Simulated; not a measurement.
**GaC+ (triplet): inputs that go wrong**

3 inputs are run for GaC+ (triplet) as typed; the log has to tell whether the result can be used and what must change.

Program: an electronic-structure code, Gaussian basis. Level of theory: the settings change from run to run. These are calculated values, not measurements.

15 further runs of the same task are left out: 5 that didn't finish, 10 set aside as unsound or not needed. Runs told in other sessions of the task aren't counted.

## (1) What is computed

The geometry is a PBE0/def2-TZVP stationary point (not a proven minimum) of the parent state, kept for this charge and spin. No spin-orbit coupling is included. The filled d shell of Ga may be among the frozen orbitals whatever the setting's name suggests.

2 atoms, charge 1, spin multiplicity 3.

Atoms are counted from 1 here; the program's logs count them from 0.

Bond lengths: C1–Ga2 2.002 Å.

Coordinates:

| atom | x (Å) | y (Å) | z (Å) |
| --- | --- | --- | --- |
| C1 | 0.00000 | 0.00000 | 0.00000 |
| Ga2 | 0.00000 | 0.00000 | 2.00160 |

## (2) Attempt 1

The input, in.yaml:

```yaml
crystal:
  periodic: [false, false, false]
  atoms:
    - {symbol: C, position_ang: [0.000000, 0.000000, 2.001600]}
    - {symbol: Ga, position_ang: [0.000000, 0.000000, 2.001600]}
basis:
  gaussian: {orbitals: "6-31G*"}
total_charge: 1
magnetization: {spin_polarized: true, initial_magnetization: 2}
hamiltonian: {xc: hf}
accuracy: high
output: {orbitals: {seedname: orbitals}}
```

Run with:

```
dft run in.yaml --threads 1 --pin off --events-out ev --progress --plain --max-ram 2393MiB
```

What it wrote:

```text
Error: two nuclei lie on one point
```

It took 0.03 s on 1 thread of Arm Neoverse V1, shared host.

What is wrong: The run was refused. One atom lies on top of another. The shortest distance is 0.00 Å, against 2.00 Å in the geometry of step 1. Fix: restore its position.

## (3) Attempt 2

The input, in.yaml:

```yaml
crystal:
  periodic: [false, false, false]
  atoms:
    - {symbol: C, position_ang: [0.000000, 0.000000, 0.000000]}
    - {symbol: Ga, position_ang: [0.000000, 0.000000, 2.001600]}
basis:
  gaussian: {orbitals: cc-pVDZ, fitting: {mean_field: def2-universal-jkfit}}
total_charge: 1
magnetization: {spin_polarized: false, initial_magnetization: 2}
correlation: {active_space: {ras: {orbitals: [2, 2, 22], electrons: 7, max_holes: 2, max_particles: 2}, fixed_orbitals: true}}
```

Launched as before.

What it wrote:

```text
Functional definition: HF
  name "HF"
  cite "Fock, Z. Phys. 61, 126 (1930) doi:10.1007/BF01340294"
  parent pbe
  exchange = exact_x
  correlation = 0
341 factors; integrals over basis functions are off by at most 5.7e-2 eV
mean field evaluation 1: about -53348.9816 eV, gradient 2.2e1 eV
mean field evaluation 2: about -53342.9809 eV, gradient 3.0e1 eV
mean field evaluation 4: about -53351.3190 eV, gradient 1.6e0 eV
mean field evaluation 8: about -53351.5182 eV, gradient 5.8e-1 eV
mean field evaluation 16: about -53351.6952 eV, gradient 1.6e-1 eV
mean field evaluation 32: about -53345.4276 eV, gradient 1.0e1 eV
mean field evaluation 64: about -53351.6937 eV, gradient 1.5e-1 eV
mean field -53351.69880974 eV, -1960.6387681778 hartree, gradient 2.0e-6 eV, S^2 2.000000; 11 other end points of the search recorded, 0 dependent functions left out
reference -53351.69880974 eV, -1960.6387681778 hartree; 19, 17 occupied and 22, 24 virtual orbitals, 341 factors
Error: 7 electrons in 26 orbitals form no window around the highest filled level of the reference
```

Run time: 1.5 s. Hardware: 1 thread of Arm Neoverse V1, shared host.

What is wrong: The run stopped with an error. The electron count of the restricted space is wrong. To mend it, count the correlated electrons again.

## (4) Attempt 3

The input, in.yaml:

```yaml
crystal:
  periodic: [false, false, false]
  atoms:
    - {symbol: C, position_ang: [0.000000, 0.000000, 0.000000]}
    - {symbol: Ga, position_ang: [0.000000, 0.000000, 2.001600]}
basis:
  gaussian: {orbitals: aug-cc-pVDZ}
total_charge: 1
magnetization: {spin_polarized: false, initial_magnetization: 2}
correlation: {method: bccd, electrons: outside_noble_gas}
scf: {lower_state_search: light}
charge: 1
output: {forces: true}
```

Same command.

What it wrote:

```text
Error: YAML parse error: error: line 12 column 1: unknown field `charge`, expected one of crystal, accuracy, basis, kpoints, hamiltonian, magnetization, projection, total_charge, correlation, batch, efield, external_charges, scf, relax, neb, saddle, md, ramp, phonons, dielectric, real_time, elastic, magnetic_configurations, gw, evaluate, workflow, output, checkpoint, execution
  --> <input>:12:1
   |
10 | correlation: {method: bccd, electrons: outside_noble_gas}
11 | scf: {lower_state_search: light}
12 | charge: 1
   | ^ unknown field `charge`, expected one of crystal, accuracy, basis, kpoints, hamiltonian, magnetization, projection, total_charge, correlation, batch, efield, external_charges, scf, relax, neb, saddle, md, ramp, phonons, dielectric, real_time, elastic, magnetic_configurations, gw, evaluate, workflow, output, checkpoint, execution
13 | output: {forces: true}
   |
```

Run time: 0.03 s. Hardware: 1 thread of Arm Neoverse V1, shared host.

**Diagnosis.** The run was refused. The input holds a key that the program doesn't read here. 

## (5) How the runs ended

| attempt | level | ended | cause | time |
| --- | --- | --- | --- | --- |
| 1 | HF (UHF)/6-31G* | refused | one atom lies on top of another | 0.03 s |
| 2 | CISD/cc-pVDZ | stopped by an error | the electron count of the restricted space is wrong | 1.5 s |
| 3 | BCCD on ROHF/aug-cc-pVDZ | refused | the input holds a key that the program doesn't read here | 0.03 s |

2 refused, 1 stopped by an error.
